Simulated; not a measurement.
# Bi2Te3: a trial structure relaxed, part 2 of 3

Where does Bi2Te3 go from the start given, structure listed in a database for this formula (R-3m, No. 166)?

DFT PBE, scalar-relativistic, plane waves, PAW. Earlier steps stand in the parts before.

## 3. Full relaxation

input.yaml, as its differences from that of step 2:

```diff
@@ -18,4 +18,3 @@
 scf:
-  occupations: { method: gaussian, width: 0.1 }
-  lower_state_search: "off"
+  occupations: { method: gaussian, width: 0.02 }
 output:
@@ -24 +23,6 @@
   eigenvalues: true
+relax:
+  adjacent_minimum: "off"
+  f_tol: 0.01
+  max_steps: 80
+  cell: { stress_tol: 0.05 }
```

Started as:

```bash
dft run input.yaml --threads 1 --pin off --max-ram 2560MiB --backend cpu --events-out ev --progress --plain --runs-dir out
```

Log:

```text
Warning: RAYON_NUM_THREADS=1 ignored (pool sized by the plan → 1); use --threads N
basis.fft_grid_basis auto: the FFT boxes are laid along the combinations [[1, 0, -1], [0, 1, -1], [0, 0, 1]] of the cell's own vectors, 4.418, 4.418 and 11.051 Å long. The dense box has 30×30×75 points. Along the cell's own vectors, as sized, it would have 75×75×75, 6.25 times as many. Of the 12 symmetry operations that the crystal satisfies within crystal.symmetry.tolerance (time reversal apart; of a slab, those that keep its plane) the dense box along the cell's own vectors carries 12, and the one as laid loses 8 of those. basis.fft_grid_basis: typed keeps the cell's own vectors: state it where this run's energies or levels are differenced outside the engine with another run's, or held beside a run that keeps those vectors.
Engine: dft, x86_64-unknown-linux-gnu
[... 4 set-up lines as earlier in the session ...]
  parameter kappa = 0.804
  parameter beta = 0.06672455060314922
  exchange = pbe_x(kappa = kappa, mu = beta*pi^2/3)
  correlation = pbe_c(beta = beta)
Crystal: 5 atoms, lattice volume = 181.767 Å³
Basis set: ecut = 420 eV, 3581 PW (Γ), FFT grids on a1−a3, a2−a3, a3, exchange–correlation on 60×60×150 points (8 copies of the dense FFT grid, shifted against one another)
Bands: 47, of which v1, the nominal top of the filled ones, is band 39 counted from 1 (38 counted from 0)
[... 1 set-up line as earlier in the session ...]
Space group: R-3m (ITA 166), of the structure as read, at distance tolerance 5.7e-5 Å
k-points: 32 of 216
Non-local potential: Bi, projectors of the file, l = 0: 2, l = 1: 2, l = 2: 2, l = 3: 2
Non-local potential: Te, projectors of the file, l = 0: 2, l = 1: 2, l = 2: 2, l = 3: 2
PAW form: soft (Blöchl's): semilocal exchange-correlation on the pseudo side does not see the compensation charge
PAW one-centre angular grid: Bi, 590 points (default); XC on 64 Gauss nodes
PAW one-centre angular grid: Te, 590 points (default); XC on 64 Gauss nodes
Initial density: superposition of atomic densities (neutral atoms: chi_scale 0, normalization atom), corrected by the library's trained network
Initial wavefunctions: pseudopotential atomic-orbital guess
Functional: x = pbe(κ = 0.804, μ = 0.2195149727645171), c = pbe(β = 0.06672455060314922)
SCF iter   1: F=—  HF=-45734.169859 eV  |F-HF|=—  |Δ(HF+E_count)|=         —  Δρ=1.23e-3  dr2=6.95e-3  ethr=1.77e-3  ⟨swp⟩=9.0  Hψ=6607  notcnv=0  defer=3
preconditioner: auto → Resta (q_TF=auto, 2.369 Å⁻¹)  ε∞=4.1  [insulator: Δε(μ)=0.617 eV  Ē_g=8.313 eV  σ=0.020 eV  W_gap=1.00  n_scr=44 (ndim 8)  ℏωp=14.6 eV  f_vac=0.041  D(μ)=0.00/eV (n_scr^D=0)  ε∞_Penn≈4.1]
SCF iter   2: F=—  HF=-45734.166754 eV  |F-HF|=—  |Δ(HF+E_count)|=   3.11e-3  Δρ=6.16e-4  dr2=2.07e-3  ethr=8.90e-6  ⟨swp⟩=2.9  Hψ=3283  notcnv=0  defer=54
SCF iter   3: F=—  HF=-45734.166744 eV  |F-HF|=—  |Δ(HF+E_count)|=   9.79e-6  Δρ=3.62e-4  dr2=2.70e-4  ethr=2.66e-6  ⟨swp⟩=1.8  Hψ=1571  notcnv=0  defer=54
SCF iter   4: F=—  HF=-45734.166918 eV  |F-HF|=—  |Δ(HF+E_count)|=   1.74e-4  Δρ=1.45e-4  dr2=4.08e-5  ethr=3.46e-7  ⟨swp⟩=2.1  Hψ=2185  notcnv=0  defer=54
SCF iter   5: F=—  HF=-45734.167032 eV  |F-HF|=—  |Δ(HF+E_count)|=   1.14e-4  Δρ=5.61e-5  dr2=7.53e-6  ethr=5.23e-8  ⟨swp⟩=2.0  Hψ=1898  notcnv=0  defer=54
SCF iter   6: F=—  HF=-45734.167039 eV  |F-HF|=—  |Δ(HF+E_count)|=   6.99e-6  Δρ=1.08e-5  dr2=3.58e-7  ethr=9.65e-9  ⟨swp⟩=3.0  Hψ=2681  notcnv=0  defer=54
SCF iter   7: F=-45734.167040 eV  HF=-45734.167040 eV  |F-HF|=1.58e-8  |Δ(HF+E_count)|=   5.53e-7  Δρ=2.39e-6  dr2=2.07e-8  ethr=1.28e-10  ⟨swp⟩=11.2  Hψ=7138  notcnv=0
SCF 1 converged in 7 iterations: F = -45734.167040 eV  dr2 = 2.07e-8
relax step   1: F+E_penalty+E_count = -45734.16703979 eV  Δ(F+E_penalty+E_count) = +0.000e0 eV  max|allowed force component| = 1.461e-1 eV/Å  Δτ_max = 0.0000 Å  P = +0.704 GPa  Ω = 181.767 Å³  (7 SCF iters, dr2 threshold 1.00e-7 eV, accepted)
Crystal: 5 atoms, lattice volume = 183.898 Å³
Basis set: ecut = 420 eV, 3617 PW (Γ), FFT grids on a1−a3, a2−a3, a3, exchange–correlation on 60×60×150 points (8 copies of the dense FFT grid, shifted against one another)
Initial density: handed on by an earlier stage of this run
Initial wavefunctions: those handed on with the density
iter 1 solved again at ethr=3.20e-6 eV; its pass at ethr=3.10e-3 eV (dr2=2.50e-3 eV) is discarded
SCF iter   1: F=—  HF=-45734.169862 eV  |F-HF|=—  |Δ(HF+E_count)|=         —  Δρ=1.30e-3  dr2=2.19e-3  ethr=3.20e-6  ⟨swp⟩=2.8  Hψ=8351  notcnv=0
preconditioner: auto → Resta (q_TF=auto, 2.365 Å⁻¹)  ε∞=4.1  [insulator: Δε(μ)=0.544 eV  Ē_g=8.211 eV  σ=0.020 eV  W_gap=1.00  n_scr=44 (ndim 8)  ℏωp=14.5 eV  f_vac=0.037  D(μ)=0.00/eV (n_scr^D=0)  ε∞_Penn≈4.1]
SCF iter   2: F=—  HF=-45734.169684 eV  |F-HF|=—  |Δ(HF+E_count)|=   1.78e-4  Δρ=7.25e-4  dr2=6.73e-4  ethr=2.81e-6  ⟨swp⟩=1.0  Hψ=1505  notcnv=0
SCF iter   3: F=—  HF=-45734.169691 eV  |F-HF|=—  |Δ(HF+E_count)|=   7.22e-6  Δρ=1.23e-4  dr2=8.52e-5  ethr=8.63e-7  ⟨swp⟩=2.0  Hψ=1904  notcnv=0
SCF iter   4: F=—  HF=-45734.169852 eV  |F-HF|=—  |Δ(HF+E_count)|=   1.61e-4  Δρ=5.39e-5  dr2=3.05e-5  ethr=1.09e-7  ⟨swp⟩=2.3  Hψ=2012  notcnv=0
SCF iter   5: F=—  HF=-45734.169851 eV  |F-HF|=—  |Δ(HF+E_count)|=   1.08e-6  Δρ=2.27e-5  dr2=1.33e-6  ethr=3.92e-8  ⟨swp⟩=1.3  Hψ=1589  notcnv=0
SCF iter   6: F=-45734.169852 eV  HF=-45734.169852 eV  |F-HF|=1.11e-7  |Δ(HF+E_count)|=   1.07e-6  Δρ=6.56e-6  dr2=1.22e-7  ethr=6.41e-10  ⟨swp⟩=7.2  Hψ=6705  notcnv=0
SCF 2 converged in 6 iterations: F = -45734.169852 eV  dr2 = 1.22e-7
relax step   2: F+E_penalty+E_count = -45734.16985199 eV  Δ(F+E_penalty+E_count) = -2.812e-3 eV  max|allowed force component| = 1.203e-1 eV/Å  Δτ_max = 0.0564 Å  P = -0.421 GPa  Ω = 183.898 Å³  energy of the carried Pulay correction = -3.433e-4 eV  (6 SCF iters, dr2 threshold 5.00e-7 eV, accepted)
Crystal: 5 atoms, lattice volume = 183.824 Å³
iter 1 solved again at ethr=1.09e-6 eV; its pass at ethr=3.10e-3 eV (dr2=8.54e-4 eV) is discarded
SCF iter   1: F=—  HF=-45734.173627 eV  |F-HF|=—  |Δ(HF+E_count)|=         —  Δρ=7.76e-4  dr2=8.99e-4  ethr=1.09e-6  ⟨swp⟩=3.0  Hψ=7583  notcnv=0
preconditioner: auto → Resta (q_TF=auto, 2.365 Å⁻¹)  ε∞=4.1  [insulator: Δε(μ)=0.571 eV  Ē_g=8.248 eV  σ=0.020 eV  W_gap=1.00  n_scr=44 (ndim 8)  ℏωp=14.5 eV  f_vac=0.040  D(μ)=0.00/eV (n_scr^D=0)  ε∞_Penn≈4.1]
SCF iter   2: F=—  HF=-45734.173549 eV  |F-HF|=—  |Δ(HF+E_count)|=   7.77e-5  Δρ=4.53e-4  dr2=3.13e-4  ethr=1.09e-6  ⟨swp⟩=1.7  Hψ=1632  notcnv=0
SCF iter   3: F=—  HF=-45734.173705 eV  |F-HF|=—  |Δ(HF+E_count)|=   1.56e-4  Δρ=1.66e-4  dr2=1.30e-4  ethr=4.01e-7  ⟨swp⟩=1.9  Hψ=1671  notcnv=0
SCF iter   4: F=—  HF=-45734.173700 eV  |F-HF|=—  |Δ(HF+E_count)|=   5.40e-6  Δρ=3.47e-5  dr2=3.00e-6  ethr=1.67e-7  ⟨swp⟩=2.2  Hψ=1943  notcnv=0
SCF iter   5: F=-45734.173700 eV  HF=-45734.173700 eV  |F-HF|=1.60e-7  |Δ(HF+E_count)|=   5.59e-7  Δρ=1.16e-5  dr2=3.08e-7  ethr=6.41e-10  ⟨swp⟩=7.7  Hψ=7358  notcnv=0
SCF 3 converged in 5 iterations: F = -45734.173700 eV  dr2 = 3.08e-7
relax step   3: F+E_penalty+E_count = -45734.17370035 eV  Δ(F+E_penalty+E_count) = -3.848e-3 eV  max|allowed force component| = 3.785e-3 eV/Å  Δτ_max = 0.0341 Å  P = -0.053 GPa  Ω = 183.824 Å³  energy of the carried Pulay correction = -3.314e-4 eV  (5 SCF iters, dr2 threshold 5.00e-7 eV, accepted)
Crystal: 5 atoms, lattice volume = 183.150 Å³
Basis set: ecut = 420 eV, 3605 PW (Γ), FFT grids on a1−a3, a2−a3, a3, exchange–correlation on 60×60×150 points (8 copies of the dense FFT grid, shifted against one another)
iter 1 solved again at ethr=1.72e-7 eV; its pass at ethr=3.10e-3 eV (dr2=1.34e-4 eV) is discarded
SCF iter   1: F=—  HF=-45734.173833 eV  |F-HF|=—  |Δ(HF+E_count)|=         —  Δρ=2.68e-4  dr2=1.23e-4  ethr=1.72e-7  ⟨swp⟩=3.0  Hψ=8036  notcnv=0
preconditioner: auto → Resta (q_TF=auto, 2.366 Å⁻¹)  ε∞=4.1  [insulator: Δε(μ)=0.545 eV  Ē_g=8.252 eV  σ=0.020 eV  W_gap=1.00  n_scr=44 (ndim 8)  ℏωp=14.5 eV  f_vac=0.038  D(μ)=0.00/eV (n_scr^D=0)  ε∞_Penn≈4.1]
SCF iter   2: F=—  HF=-45734.173825 eV  |F-HF|=—  |Δ(HF+E_count)|=   7.08e-6  Δρ=1.60e-4  dr2=4.24e-5  ethr=1.58e-7  ⟨swp⟩=1.4  Hψ=1585  notcnv=0
SCF iter   3: F=—  HF=-45734.173854 eV  |F-HF|=—  |Δ(HF+E_count)|=   2.89e-5  Δρ=7.61e-5  dr2=1.19e-5  ethr=5.44e-8  ⟨swp⟩=1.4  Hψ=1582  notcnv=0
SCF iter   4: F=—  HF=-45734.173895 eV  |F-HF|=—  |Δ(HF+E_count)|=   4.03e-5  Δρ=1.06e-5  dr2=2.24e-7  ethr=1.52e-8  ⟨swp⟩=2.0  Hψ=1779  notcnv=0
SCF iter   5: F=—  HF=-45734.173992 eV  |F-HF|=—  |Δ(HF+E_count)|=   9.72e-5  Δρ=3.41e-6  dr2=3.08e-8  ethr=2.87e-10  ⟨swp⟩=2.0  Hψ=2287  notcnv=0
SCF iter   6: F=-45734.173992 eV  HF=-45734.173992 eV  |F-HF|=2.96e-9  |Δ(HF+E_count)|=   2.98e-8  Δρ=7.85e-7  dr2=1.76e-9  ethr=1.10e-11  ⟨swp⟩=5.3  Hψ=5468  notcnv=0
SCF 4 converged in 6 iterations: F = -45734.173992 eV  dr2 = 1.76e-9
relax step   4: F+E_penalty+E_count = -45734.17399187 eV  Δ(F+E_penalty+E_count) = -2.915e-4 eV  max|allowed force component| = 3.213e-3 eV/Å  Δτ_max = 0.0109 Å  P = +0.002 GPa  Ω = 183.150 Å³  energy of the carried Pulay correction = -2.233e-4 eV  (6 SCF iters, dr2 threshold 8.56e-9 eV, accepted)
Crystal: 5 atoms, lattice volume = 182.757 Å³
Basis set: ecut = 420 eV, 3599 PW (Γ), FFT grids on a1−a3, a2−a3, a3, exchange–correlation on 60×60×150 points (8 copies of the dense FFT grid, shifted against one another)
iter 1 solved again at ethr=6.55e-8 eV; its pass at ethr=3.10e-3 eV (dr2=5.11e-5 eV) is discarded
SCF iter   1: F=—  HF=-45734.173989 eV  |F-HF|=—  |Δ(HF+E_count)|=         —  Δρ=1.94e-4  dr2=3.99e-5  ethr=6.55e-8  ⟨swp⟩=3.0  Hψ=7960  notcnv=0
preconditioner: auto → Resta (q_TF=auto, 2.367 Å⁻¹)  ε∞=4.1  [insulator: Δε(μ)=0.531 eV  Ē_g=8.254 eV  σ=0.020 eV  W_gap=1.00  n_scr=44 (ndim 8)  ℏωp=14.5 eV  f_vac=0.037  D(μ)=0.00/eV (n_scr^D=0)  ε∞_Penn≈4.1]
SCF iter   2: F=—  HF=-45734.174022 eV  |F-HF|=—  |Δ(HF+E_count)|=   3.32e-5  Δρ=1.12e-4  dr2=1.52e-5  ethr=5.11e-8  ⟨swp⟩=1.2  Hψ=1511  notcnv=0
SCF iter   3: F=—  HF=-45734.174042 eV  |F-HF|=—  |Δ(HF+E_count)|=   1.94e-5  Δρ=3.18e-5  dr2=9.27e-6  ethr=1.94e-8  ⟨swp⟩=2.0  Hψ=1728  notcnv=0
SCF iter   4: F=—  HF=-45734.173997 eV  |F-HF|=—  |Δ(HF+E_count)|=   4.49e-5  Δρ=7.85e-6  dr2=1.20e-7  ethr=1.19e-8  ⟨swp⟩=1.3  Hψ=1559  notcnv=0
SCF iter   5: F=—  HF=-45734.174137 eV  |F-HF|=—  |Δ(HF+E_count)|=   1.40e-4  Δρ=2.66e-6  dr2=1.36e-8  ethr=1.54e-10  ⟨swp⟩=2.0  Hψ=1989  notcnv=0
SCF iter   6: F=—  HF=-45734.174137 eV  |F-HF|=—  |Δ(HF+E_count)|=   1.42e-8  Δρ=5.53e-7  dr2=8.64e-10  ethr=1.74e-11  ⟨swp⟩=2.0  Hψ=1988  notcnv=0
SCF iter   7: F=—  HF=-45734.174137 eV  |F-HF|=—  |Δ(HF+E_count)|=   1.53e-9  Δρ=1.96e-7  dr2=1.31e-10  ethr=1.11e-12  ⟨swp⟩=2.0  Hψ=2432  notcnv=0
SCF iter   8: F=-45734.174137 eV  HF=-45734.174137 eV  |F-HF|=0.00e0  |Δ(HF+E_count)|=  1.60e-10  Δρ=5.96e-8  dr2=1.27e-11  ethr=1.00e-12  ⟨swp⟩=5.1  Hψ=5376  notcnv=0
SCF 5 converged in 8 iterations: F = -45734.174137 eV  dr2 = 1.27e-11
relax step   5: F+E_penalty+E_count = -45734.17413705 eV  Δ(F+E_penalty+E_count) = -1.452e-4 eV  max|allowed force component| = 2.554e-3 eV/Å  Δτ_max = 0.0082 Å  P = +0.014 GPa  Ω = 182.757 Å³  energy of the carried Pulay correction = -1.600e-4 eV  (8 SCF iters, accepted)
Crystal: 5 atoms, lattice volume = 182.511 Å³
iter 1 solved again at ethr=4.95e-8 eV; its pass at ethr=3.10e-3 eV (dr2=3.86e-5 eV) is discarded
SCF iter   1: F=—  HF=-45734.174043 eV  |F-HF|=—  |Δ(HF+E_count)|=         —  Δρ=1.59e-4  dr2=2.60e-5  ethr=4.95e-8  ⟨swp⟩=3.1  Hψ=7927  notcnv=0
preconditioner: auto → Resta (q_TF=auto, 2.368 Å⁻¹)  ε∞=4.1  [insulator: Δε(μ)=0.516 eV  Ē_g=8.255 eV  σ=0.020 eV  W_gap=1.00  n_scr=44 (ndim 8)  ℏωp=14.5 eV  f_vac=0.036  D(μ)=0.00/eV (n_scr^D=0)  ε∞_Penn≈4.1]
SCF iter   2: F=—  HF=-45734.174076 eV  |F-HF|=—  |Δ(HF+E_count)|=   3.26e-5  Δρ=9.01e-5  dr2=9.27e-6  ethr=3.33e-8  ⟨swp⟩=1.2  Hψ=1509  notcnv=0
SCF iter   3: F=—  HF=-45734.174119 eV  |F-HF|=—  |Δ(HF+E_count)|=   4.34e-5  Δρ=1.07e-5  dr2=1.19e-6  ethr=1.19e-8  ⟨swp⟩=2.0  Hψ=1789  notcnv=0
SCF iter   4: F=—  HF=-45734.174217 eV  |F-HF|=—  |Δ(HF+E_count)|=   9.79e-5  Δρ=6.86e-6  dr2=2.57e-7  ethr=1.53e-9  ⟨swp⟩=1.5  Hψ=1605  notcnv=0
SCF iter   5: F=—  HF=-45734.174217 eV  |F-HF|=—  |Δ(HF+E_count)|=   1.60e-8  Δρ=2.62e-6  dr2=1.75e-8  ethr=3.30e-10  ⟨swp⟩=1.2  Hψ=1535  notcnv=0
SCF iter   6: F=—  HF=-45734.174217 eV  |F-HF|=—  |Δ(HF+E_count)|=   1.13e-8  Δρ=6.60e-7  dr2=1.37e-9  ethr=2.24e-11  ⟨swp⟩=2.0  Hψ=1983  notcnv=0
SCF iter   7: F=—  HF=-45734.174217 eV  |F-HF|=—  |Δ(HF+E_count)|=   1.46e-9  Δρ=1.76e-7  dr2=9.87e-11  ethr=1.76e-12  ⟨swp⟩=2.0  Hψ=2412  notcnv=0
SCF iter   8: F=-45734.174217 eV  HF=-45734.174217 eV  |F-HF|=3.64e-11  |Δ(HF+E_count)|=  1.24e-10  Δρ=5.00e-8  dr2=9.82e-12  ethr=1.00e-12  ⟨swp⟩=5.1  Hψ=5308  notcnv=0
SCF 6 converged in 8 iterations: F = -45734.174217 eV  dr2 = 9.82e-12
relax step   6: F+E_penalty+E_count = -45734.17421733 eV  Δ(F+E_penalty+E_count) = -8.028e-5 eV  max|allowed force component| = 3.732e-4 eV/Å  Δτ_max = 0.0066 Å  P = +0.008 GPa  Ω = 182.511 Å³  energy of the carried Pulay correction = -1.204e-4 eV  (8 SCF iters, accepted)
Initial wavefunctions: pseudopotential atomic-orbital guess (no wavefunctions were taken with the density)
iter 1 solved again at ethr=3.39e-7 eV; its pass at ethr=3.10e-3 eV (dr2=2.65e-4 eV) is discarded
SCF iter   1: F=—  HF=-45734.173797 eV  |F-HF|=—  |Δ(HF+E_count)|=         —  Δρ=8.95e-5  dr2=3.39e-7  ethr=3.39e-7  ⟨swp⟩=4.0  Hψ=10842  notcnv=0
preconditioner: auto → Resta (q_TF=auto, 2.368 Å⁻¹)  ε∞=4.1  [insulator: Δε(μ)=0.517 eV  Ē_g=8.255 eV  σ=0.020 eV  W_gap=1.00  n_scr=44 (ndim 8)  ℏωp=14.5 eV  f_vac=0.036  D(μ)=0.00/eV (n_scr^D=0)  ε∞_Penn≈4.1]
SCF iter   2: F=—  HF=-45734.174241 eV  |F-HF|=—  |Δ(HF+E_count)|=   4.44e-4  Δρ=4.52e-5  dr2=8.55e-8  ethr=4.34e-10  ⟨swp⟩=3.7  Hψ=3852  notcnv=0
SCF iter   3: F=—  HF=-45734.174340 eV  |F-HF|=—  |Δ(HF+E_count)|=   9.96e-5  Δρ=3.55e-6  dr2=1.39e-8  ethr=1.10e-10  ⟨swp⟩=2.0  Hψ=1882  notcnv=0
SCF iter   4: F=—  HF=-45734.174341 eV  |F-HF|=—  |Δ(HF+E_count)|=   5.34e-7  Δρ=6.42e-7  dr2=1.53e-9  ethr=1.79e-11  ⟨swp⟩=1.9  Hψ=2102  notcnv=0
SCF iter   5: F=—  HF=-45734.174341 eV  |F-HF|=—  |Δ(HF+E_count)|=   1.19e-8  Δρ=1.98e-7  dr2=6.33e-11  ethr=1.97e-12  ⟨swp⟩=1.2  Hψ=1516  notcnv=0
SCF iter   6: F=-45734.174341 eV  HF=-45734.174341 eV  |F-HF|=2.18e-11  |Δ(HF+E_count)|=  5.09e-11  Δρ=4.83e-8  dr2=8.31e-12  ethr=1.00e-12  ⟨swp⟩=5.2  Hψ=5932  notcnv=0
SCF 7 converged in 6 iterations: F = -45734.174341 eV  dr2 = 8.31e-12
relax step   7: F+E_penalty+E_count = -45734.17434092 eV  Δ(F+E_penalty+E_count) = -1.236e-4 eV  max|allowed force component| = 3.677e-4 eV/Å  Δτ_max = 0.0000 Å  P = +0.008 GPa  Ω = 182.511 Å³  stress off target by 1.15e-2 GPa  SCF on the basis re-selected at this cell (its energy is not comparable with the rows above)  (6 SCF iters)
basis re-selected at this cell: Δ(F+E_penalty+E_count) = -1.236e-4 eV, ΔP = -0.000 GPa vs the last step (what re-selecting the basis moved, of the pressure what is left beyond the Pulay correction that the steps carried, after the strain that the cell walked since its last selection, with what the two solves' SCF thresholds leave and, on support functions, any second-order correction that the steps lacked; it is no measure of the basis error at this ecutwfc). This SCF's stress stands 1.15e-2 GPa from its target on what of the cell is left free (relax.cell.stress_tol is 5.00e-2 GPa) and its largest allowed force component is 3.68e-4 eV/Å (relax.f_tol is 1.00e-2 eV/Å): within both
SCF converged after 6 iterations
Free energy (F): -45734.174341 eV
Harris-Foulkes:  -45734.174341 eV  (|F-HF|=2.18e-11)
Internal energy: -45734.174341 eV  (E = F + TS)
E sigma→0 (E₀):  -45734.174341 eV
Fermi energy:    8.225578 eV
--- Per-component energies (eV) ---
  E_band       = -1067.893151
  E_kinetic    = 1141.584725
  E_local      = -7424.080249  (includes V_loc(G=0)·N_el)
  E_nonlocal   = 191.634917
  E_hartree    = 3667.333421
  E_xc         = -675.012628
  E_vxc        = -599.863679  (∫ρ·V_xc dr)
  E_paw        = -35312.625408  (= ΣΔE_a)
  E_vpaw       = -1711.834392  (= ΣTr[D̂ρ^β])
  E_aug_tail   = -0.001405  (compensation charges beyond the density's cutoff)
  E_ewald      = -7323.007715
  E_smearing   = -0.000000  (= −TS)
  E_closure    = 0.000000  (closes the sum)
  Σ components = -45734.174341   (vs F -45734.174341, Δ=0.00e0)
--- Forces (eV/Å), atoms counted from 1 ---
  atom   1  Bi    -0.00000000    -0.00000000     0.00036766
  atom   2  Bi     0.00000000     0.00000000    -0.00036766
  atom   3  Te     0.00000000    -0.00000000     0.00006012
  atom   4  Te     0.00000000     0.00000000     0.00000000
  atom   5  Te     0.00000000     0.00000000    -0.00006012
  max |Σ_I F_I| component: 3.47e-18 eV/Å
--- Stress (GPa, compression-positive) ---
        0.011461       0.000000      -0.000000
        0.000000       0.011461       0.000000
       -0.000000       0.000000       0.001283
  P = ⅓ Tr σ = 0.0081 GPa (0.081 kbar)
--- Band table (eV; the first three rows and the last of 32) ---
  k-point 0: bands = ["-28.3483", "-28.3483", "-28.3480", "-28.3480", "-28.3402", "-28.3402", "-28.3391", "-28.3391", "-28.3359", "-28.3359", "-28.2057", "-28.1987", "-28.1987", "-28.1686", "-28.1686", "-14.9812", "-14.9812", "-14.9798", "-14.9798", "-14.9747", "-14.9737", "-14.9710", "-14.9710", "-14.9699", "-14.9699", "-4.8232", "-4.2621", "-2.8110", "-0.7686", "-0.0759", "6.1445", "6.2152", "6.5411", "6.5411", "6.6800", "6.6800", "7.3605", "7.3605", "7.9671", "8.4840", "9.0475", "9.0475", "10.0273", "10.2256", "10.2256", "13.1826", "14.0396"]
  k-point 1: bands = ["-28.3483", "-28.3481", "-28.3480", "-28.3477", "-28.3402", "-28.3402", "-28.3392", "-28.3391", "-28.3357", "-28.3357", "-28.2056", "-28.1988", "-28.1987", "-28.1686", "-28.1684", "-14.9830", "-14.9814", "-14.9788", "-14.9774", "-14.9735", "-14.9725", "-14.9718", "-14.9710", "-14.9707", "-14.9695", "-4.5943", "-4.0604", "-2.6746", "-0.9326", "-0.3540", "5.1082", "5.3118", "5.8498", "5.9475", "6.4807", "6.9985", "7.1219", "7.2952", "7.5863", "9.2994", "9.5041", "9.6401", "10.2079", "10.3593", "11.0060", "12.6537", "13.4401"]
  k-point 2: bands = ["-28.3483", "-28.3479", "-28.3477", "-28.3472", "-28.3404", "-28.3403", "-28.3395", "-28.3390", "-28.3355", "-28.3354", "-28.2054", "-28.1990", "-28.1988", "-28.1686", "-28.1679", "-14.9873", "-14.9854", "-14.9763", "-14.9754", "-14.9743", "-14.9736", "-14.9689", "-14.9685", "-14.9676", "-14.9675", "-3.9416", "-3.5315", "-2.3863", "-1.5706", "-1.0250", "3.8656", "4.8069", "5.0975", "5.3723", "5.8406", "5.9114", "6.9437", "7.3014", "7.4508", "9.0689", "9.6786", "10.0167", "10.8755", "11.2164", "11.8994", "12.1531", "13.6410"]
  k-point 31: bands = ["-28.3483", "-28.3483", "-28.3480", "-28.3480", "-28.3402", "-28.3402", "-28.3391", "-28.3391", "-28.3359", "-28.3359", "-28.2057", "-28.1987", "-28.1987", "-28.1686", "-28.1686", "-14.9812", "-14.9812", "-14.9798", "-14.9798", "-14.9747", "-14.9737", "-14.9710", "-14.9710", "-14.9699", "-14.9699", "-4.7619", "-4.3896", "-2.5946", "-1.1950", "0.2399", "5.7144", "6.4917", "6.4917", "6.6972", "6.8010", "6.8010", "7.2354", "7.2354", "7.6946", "8.7730", "9.2837", "9.2837", "9.8887", "9.9904", "9.9904", "13.2058", "13.9666"]
--- Relaxed structure (6 steps of the walk, 6 accepted, 1 SCFs on fresh bases) ---
  F+E_penalty+E_count = -45734.17434092 eV   max|allowed force component| = 3.677e-4 eV/Å   (the final SCF, on the basis selected at the relaxed cell)
  cell:  # Å, volume = 182.5113 Å³
    - [2.2226448236979386, 1.2832445872749318, 10.664955859723014]
    - [-2.2226448236979386, 1.2832445872749318, 10.664955859723014]
    - [1.6732857540482022e-33, -2.5664891745498637, 10.664955859723014]
  atoms:
    - { symbol: Bi, position: [0.602524381038504, 0.602524381038504, 0.602524381038504] }
    - { symbol: Bi, position: [0.3974756189614957, 0.3974756189614957, 0.3974756189614957] }
    - { symbol: Te, position: [0.7846808716047915, 0.7846808716047915, 0.7846808716047915] }
    - { symbol: Te, position: [1.8284419322074562e-19, 1.8284419322074579e-19, 1.828441932207458e-19] }
    - { symbol: Te, position: [0.21531912839520834, 0.21531912839520834, 0.21531912839520834] }
```

Run time: 60 s. Hardware: 1 thread of Intel Xeon 6975P-C (Granite Rapids), shared host; peak memory 0.57 GiB.

Relaxation path:

```
step  E - E(step 1) (eV/cell)  largest force component (eV/Å)  pressure (GPa)  volume (Å³)
   1                   0.0000                          0.1461            0.70       181.77
   2                  -0.0028                          0.1203           -0.42       183.90
   3                  -0.0067                          0.0038           -0.05       183.82
   4                  -0.0070                          0.0032            0.00       183.15
   5                  -0.0071                          0.0026            0.01       182.76
   6                  -0.0072                          0.0004            0.01       182.51
   7                  -0.0073                          0.0004            0.01       182.51
```

Step 1 is the start. Step 7 repeats the geometry before it on a plane-wave basis chosen anew for that cell, so its energy need not be comparable with the rows above.

Lengths and angles in the start's conventional setting:

|  | before | after | change |
| --- | --- | --- | --- |
| a (Å) | 4.418 | 4.445 | +0.6 % |
| b (Å) | 4.418 | 4.445 | +0.6 % |
| c (Å) | 32.257 | 31.995 | -0.8 % |
| volume (Å³/atom) | 36.35 | 36.50 | +0.4 % |
| shortest distance (Å) | 3.071 | 3.092 | +0.7 % |
| space group (0.01 Å) | R-3m | R-3m | same |

The run keeps the 12 symmetry operations of the start, so it could not have lowered the symmetry.

(Continued in part 3 of 3.)
